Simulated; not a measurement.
# BaTiO3: response to strain, part 2 of 2

Aim: deform BaTiO3 (zz strain of +3 %) and compute stress, forces and field gradients with LAPW, PAW and all-electron datasets made for the crystal.

DFT PBE; a database cell (COD). «Crystal datasets» are all-electron PAW datasets made for this crystal. Earlier steps stand in the parts before.

### Step 5. All-electron PAW on datasets made for the crystal

The input, input.yaml:

```yaml
crystal:
  lattice:
    - [2.8276681575, 1.6325549719, 2.3872635562]
    - [-2.8276681575, 1.6325549719, 2.3872635562]
    - [0.0, -3.2651099438, 2.3872635562]
  atoms:
    - { symbol: Ba, position: [0.0, 0.0, 0.0] }
    - { symbol: Ti, position: [0.514, 0.514, 0.514] }
    - { symbol: O, position: [0.4916, 0.4916, 0.9815] }
    - { symbol: O, position: [0.4916, 0.9815, 0.4916] }
    - { symbol: O, position: [0.9815, 0.4916, 0.4916] }
kpoints:
  mp_grid: { grid: [9, 9, 9] }
scf:
  occupations: { method: fermi_dirac, width: 0.05 }
hamiltonian:
  xc: pbe
  pseudopotentials: { kind: all_electron, datasets: crystal }
output:
  forces: true
  stress: true
  eigenvalues: true
  efg: { contact_densities: true }
```

Started as:

```sh
$ dft run input.yaml --threads 2 --pin off --max-ram 6144MiB --backend cpu --events-out ev --progress --plain --runs-dir out
```

Output:

```text
hamiltonian.pseudopotentials.datasets: crystal makes datasets for this crystal and solves the spheres of its atoms anew in each pass: cutoff 580.0 eV, the density's 2320.0 eV; for an error of 0.50 meV an atom under PBE, 2.5 meV for the cell; an energy difference from a run of another recipe may be off by several times the error for the cell, under r2SCAN by more, where some 0.1 meV an atom stays at smaller errors; O in spheres of 0.878 Å, 6 of its electrons in bands; Ti in spheres of 1.005 Å, 12 of its electrons in bands; Ba in spheres of 1.376 Å, 10 of its electrons in bands
Ba: output.efg is read without spin–orbit coupling, which moves field gradients at and beside such atoms by some per cent and up to a factor of two; PAW files take it under magnetization.noncollinear and magnetization.spin_orbit
Engine: dft
Pseudopotentials: kind: all_electron
Pseudopotential: Ba, paw, valence charge 10, recommended cutoff 580 eV (normal), Koelling and Harmon's equation, gaussian nucleus
Pseudopotential: Ti, paw, valence charge 12, recommended cutoff 580 eV (normal), Koelling and Harmon's equation, gaussian nucleus
Pseudopotential: O, paw, valence charge 6, recommended cutoff 580 eV (normal), Koelling and Harmon's equation, gaussian nucleus
Functional definition: PBE
  parameter kappa = 0.804
  parameter beta = 0.06672455060314922
  exchange = pbe_x(kappa = kappa, mu = beta*pi^2/3)
  correlation = pbe_c(beta = beta)
Crystal: 5 atoms, lattice volume = 66.122 Å³
Basis set: ecut = 580 eV, 2079 PW (Γ), exchange–correlation on 64×64×64 points (8 copies of the dense FFT grid, shifted against one another)
Bands: 25, of which v1, the nominal top of the filled ones, is band 20 counted from 1 (19 counted from 0)
Symmetry: 6 space group operations
Space group: R3m (ITA 160), of the structure as read, at distance tolerance 4.0e-5 Å
k-points: 85 of 729 (time reversal used)
Non-local potential: Ba, projectors of the file, l = 0: 2, l = 1: 2, l = 2: 2, l = 3: 2
Non-local potential: Ti, projectors of the file, l = 0: 2, l = 1: 2, l = 2: 2
Non-local potential: O, projectors of the file, l = 0: 1, l = 1: 2
PAW form: soft (Blöchl's): semilocal exchange-correlation on the pseudo side does not see the compensation charge
PAW one-centre angular grid: Ba, 194 points (default); XC on its mesh's 1851 points in the sphere
PAW one-centre angular grid: Ti, 590 points (default); XC on its mesh's 1847 points in the sphere
PAW one-centre angular grid: O, 110 points (default); XC on its mesh's 1901 points in the sphere
Initial density: superposition of atomic densities (neutral atoms: chi_scale 0, normalization atom)
Initial wavefunctions: pseudopotential atomic-orbital guess
Functional: x = pbe(κ = 0.804, μ = 0.2195149727645171), c = pbe(β = 0.06672455060314922)
iter 1 solved again at ethr=6.80e-2 eV; its pass at ethr=1.00e-1 eV (dr2=2.72e1 eV) is discarded
SCF iter   1: F=—  HF=-250764.991317 eV  |F-HF|=—  |Δ(HF+E_count)|=         —  Δρ=2.00e-1  dr2=2.72e1  ethr=6.80e-2  ⟨swp⟩=2.3  Hψ=10577  notcnv=0
preconditioner: auto → Resta (q_TF=auto, 2.509 Å⁻¹)  ε∞=3.5  [insulator: Δε(μ)=6.301 eV  Ē_g=17.973 eV  σ=0.050 eV  W_gap=1.00  n_scr=18 (ndim 8)  ℏωp=28.1 eV  f_vac=0.000  D(μ)=0.00/eV (n_scr^D=0)  ε∞_Penn≈3.5]
SCF iter   2: F=—  HF=-250759.610546 eV  |F-HF|=—  |Δ(HF+E_count)|=    5.38e0  Δρ=1.12e-1  dr2=5.83e0  ethr=6.79e-2  ⟨swp⟩=4.4  Hψ=5843  notcnv=0  defer=4
SCF iter   3: F=—  HF=-250758.932914 eV  |F-HF|=—  |Δ(HF+E_count)|=   6.78e-1  Δρ=3.15e-2  dr2=7.05e-1  ethr=1.46e-2  ⟨swp⟩=3.2  Hψ=4923  notcnv=0  defer=15
SCF iter   4: F=—  HF=-250758.910482 eV  |F-HF|=—  |Δ(HF+E_count)|=   2.24e-2  Δρ=2.83e-2  dr2=5.50e-1  ethr=1.76e-3  ⟨swp⟩=4.3  Hψ=5461  notcnv=0  defer=9
SCF iter   5: F=—  HF=-250758.861113 eV  |F-HF|=—  |Δ(HF+E_count)|=   4.94e-2  Δρ=1.50e-2  dr2=1.75e-1  ethr=1.38e-3  ⟨swp⟩=2.1  Hψ=5055  notcnv=0  defer=11
iter 6 solved again at ethr=3.17e-6 eV; its pass at ethr=4.39e-4 eV (dr2=1.27e-3 eV) is discarded
SCF iter   6: F=—  HF=-250758.837049 eV  |F-HF|=—  |Δ(HF+E_count)|=   2.41e-2  Δρ=1.74e-3  dr2=1.38e-3  ethr=3.17e-6  ⟨swp⟩=4.3  Hψ=11827  notcnv=0  defer=4
SCF iter   7: F=—  HF=-250758.837120 eV  |F-HF|=—  |Δ(HF+E_count)|=   7.10e-5  Δρ=7.85e-4  dr2=3.92e-4  ethr=3.17e-6  ⟨swp⟩=2.0  Hψ=3838  notcnv=0
SCF iter   8: F=—  HF=-250758.837128 eV  |F-HF|=—  |Δ(HF+E_count)|=   7.36e-6  Δρ=2.25e-4  dr2=4.14e-5  ethr=9.81e-7  ⟨swp⟩=2.1  Hψ=3842  notcnv=0
SCF iter   9: F=—  HF=-250758.837059 eV  |F-HF|=—  |Δ(HF+E_count)|=   6.90e-5  Δρ=3.76e-5  dr2=1.35e-6  ethr=1.04e-7  ⟨swp⟩=4.0  Hψ=4435  notcnv=0
SCF iter  10: F=—  HF=-250758.837059 eV  |F-HF|=—  |Δ(HF+E_count)|=   2.89e-7  Δρ=3.04e-5  dr2=1.02e-6  ethr=3.37e-9  ⟨swp⟩=4.0  Hψ=5325  notcnv=0
SCF iter  11: F=-250758.837059 eV  HF=-250758.837059 eV  |F-HF|=1.84e-8  |Δ(HF+E_count)|=   2.00e-7  Δρ=7.02e-6  dr2=2.32e-8  ethr=2.55e-9  ⟨swp⟩=3.0  Hψ=4108  notcnv=0
SCF 1 converged in 11 iterations: F = -250758.837059 eV  dr2 = 2.32e-8
  Residual-converged pass: ⟨swp⟩=5.0  Hψ=7825  notcnv=0  max |occ|·‖R‖ = 5.9e-6 eV (tolerance 6.7e-6 eV)  dr2=2.91e-8  dr2_onsite=1.41e-8  max |Δocc| = 1.3e-14
SCF converged after 11 iterations
Free energy (F): -250758.837059 eV
Harris-Foulkes:  -250758.837059 eV  (|F-HF|=1.84e-8)
Internal energy: -250758.837059 eV  (E = F + TS)
E sigma→0 (E₀):  -250758.837059 eV
Past the cutoff: the bands carry plane waves up to 1.75 times it, of which those up to 1.5 times it add -0.000089 eV an atom, each by itself; the spheres take 0.000119 eV an atom off the energy for waves past 1.75 times it
By the cutoff:   a pressure is off by up to 0.006 GPa (1.2 times the spheres' own share and the shells' term, over an atom's volume, and 0.004 GPa: a bound that held against runs at twice the plane waves)
Past the cutoffs: a stress includes 0.0011 GPa for waves and charges beyond them, in addition to the slope of what the spheres take
In the spheres:  the bands' charges fall short by 2.5e-6 e at most (sound up to 1e-3)
Fermi energy:    12.899032 eV
--- Per-component energies (eV) ---
  The terms above E_closure are by the made datasets' own strengths, without shells solved beside the bands.
--- Forces (eV/Å), atoms counted from 1 ---
  atom   1  Ba     0.00000000    -0.00000000     0.10202227
  atom   2  Ti     0.00000000     0.00000000     0.33014146
  atom   3  O     -0.00000000    -0.04785845    -0.14404688
  atom   4  O     -0.04144664     0.02392923    -0.14404688
  atom   5  O      0.04144664     0.02392923    -0.14404688
  max |Σ_I F_I| component: 2.31e-5 eV/Å
--- Stress (GPa, compression-positive) ---
        2.393074       0.000000       0.000000
       -0.000000       2.393074      -0.000000
        0.000000      -0.000000      -3.953289
  P = ⅓ Tr σ = 0.2776 GPa (2.776 kbar)
--- PAW observables at the nuclei: V_zz in 10²¹ V/m², potentials from the cell's mean, atoms counted from 1 ---
  atom   1  Ba V_zz =    +2.672144   η = 0.0000   by run symmetry: allowed
            electrostatic potential = -9627.154956 V   contact ρ = 2065096.745571 e/Å³
  atom   2  Ti V_zz =    +0.312774   η = 0.0000   by run symmetry: allowed
            electrostatic potential = -2529.549054 V   contact ρ = 56838.678064 e/Å³
  atom   3  O  V_zz =    +2.302863   η = 0.0083   by run symmetry: allowed
            electrostatic potential = -627.598200 V   contact ρ = 2158.109274 e/Å³
  atom   4  O  V_zz =    +2.302863   η = 0.0083   by run symmetry: allowed
            electrostatic potential = -627.598200 V   contact ρ = 2158.109276 e/Å³
  atom   5  O  V_zz =    +2.302863   η = 0.0083   by run symmetry: allowed
            electrostatic potential = -627.598200 V   contact ρ = 2158.109276 e/Å³
--- Band table (eV; the first three rows and the last of 85) ---
  k-point 0: bands = ["-44.6120", "-20.8703", "-20.8703", "-20.8519", "-12.9952", "-4.9920", "-4.3311", "-4.3311", "1.7986", "1.7986", "1.8753", "9.4345", "9.5787", "9.5787", "10.4248", "10.4248", "10.7456", "11.1286", "11.4065", "11.4065", "14.0246", "14.0246"]
  k-point 1: bands = ["-44.6119", "-20.8741", "-20.8701", "-20.8532", "-12.9835", "-4.9944", "-4.3277", "-4.3262", "1.8150", "1.8376", "1.8965", "9.3002", "9.4926", "9.5467", "10.3032", "10.3044", "10.6627", "10.9470", "11.3459", "11.3538", "14.0495", "14.2094"]
  k-point 2: bands = ["-44.6116", "-20.8857", "-20.8695", "-20.8547", "-12.9536", "-5.0289", "-4.3191", "-4.2805", "1.8572", "1.9104", "1.9759", "8.8346", "9.3914", "9.4429", "10.0494", "10.0656", "10.4646", "10.6097", "11.1189", "11.2267", "14.1052", "14.6389"]
  k-point 84: bands = ["-44.6095", "-20.9090", "-20.9090", "-20.8930", "-12.7739", "-4.2146", "-4.1633", "-4.1296", "1.2090", "1.2260", "1.2792", "7.5520", "8.2118", "8.2218", "9.2722", "9.3523", "9.4261", "11.6044", "11.6454", "11.6904", "15.9201", "15.9937"]
```

Wall time 58 s (2 threads of Arm Neoverse V2, shared host); peak memory 1.7 GiB.

Read from it: pressure 0.28 GPa; gap on the k mesh 2.33 eV (an odd mesh misses the zone boundary); largest force 0.330 eV/Å; Vzz Ba1 2.67 (η = 0.00), Ti2 0.31 (η = 0.00), O3 2.30 (η = 0.01) (10²¹ V/m²).

### Step 6. Stress and forces compared

Stress (GPa, compression positive):

```
          method    xx    yy     zz    yz    xz    xy
            LAPW  2.39  2.39  -3.95  0.00  0.00  0.00
             PAW  2.40  2.40  -3.95  0.00  0.00  0.00
crystal datasets  2.39  2.39  -3.95  0.00  0.00  0.00
```

Forces (eV/Å):

```
atom  LAPW x  LAPW y  LAPW z   PAW x   PAW y   PAW z  crystal datasets x  crystal datasets y  crystal datasets z
 Ba1   0.000   0.000   0.102   0.000   0.000   0.102               0.000               0.000               0.102
 Ti2   0.000   0.000   0.331   0.000   0.000   0.331               0.000               0.000               0.330
  O3   0.000  -0.047  -0.144   0.000  -0.048  -0.144               0.000              -0.048              -0.144
  O4  -0.041   0.024  -0.144  -0.041   0.024  -0.144              -0.041               0.024              -0.144
  O5   0.041   0.024  -0.144   0.041   0.024  -0.144               0.041               0.024              -0.144
```

| method | pressure (GPa) | gap on the k mesh (eV) | largest force (eV/Å) | Vzz Ba1 (10²¹ V/m²) | Vzz Ti2 (10²¹ V/m²) | Vzz O3 (10²¹ V/m²) | SCF cycles, all passes |
| --- | --- | --- | --- | --- | --- | --- | --- |
| LAPW | 0.28 | 2.33 | 0.331 | – | – | – | 11 |
| PAW | 0.28 | 2.34 | 0.331 | 2.67 | 0.31 | 2.38 | 6 |
| crystal datasets | 0.28 | 2.33 | 0.330 | 2.67 | 0.31 | 2.30 | 11 |

### Step 7. What came out

What follows sums up all 2 parts.

| quantity | value |
| --- | --- |
| pressure | LAPW 0.28, PAW 0.28, crystal datasets 0.28 GPa |
| largest shear or deviatoric stress (LAPW) | 4.23 GPa |

What this shows: The largest part of the stress beyond the pressure is 4.23 GPa in size, in the zz component; the atoms are carried along and not relaxed. No run of the undeformed cell stands beside it, so the pressure holds what the given cell had before the change. PAW: stress within 0.01 GPa of LAPW, forces within 1 meV/Å. Crystal datasets: stress within 0.01 GPa of LAPW, forces within 1 meV/Å. Spin-orbit coupling is left out, though the cell holds Ba; in elements this heavy it can shift bands and gaps by tenths of an eV.

The gaps are Kohn-Sham values of a semilocal functional, not quasiparticle or optical gaps. Such gaps usually fall short of the measured ones.
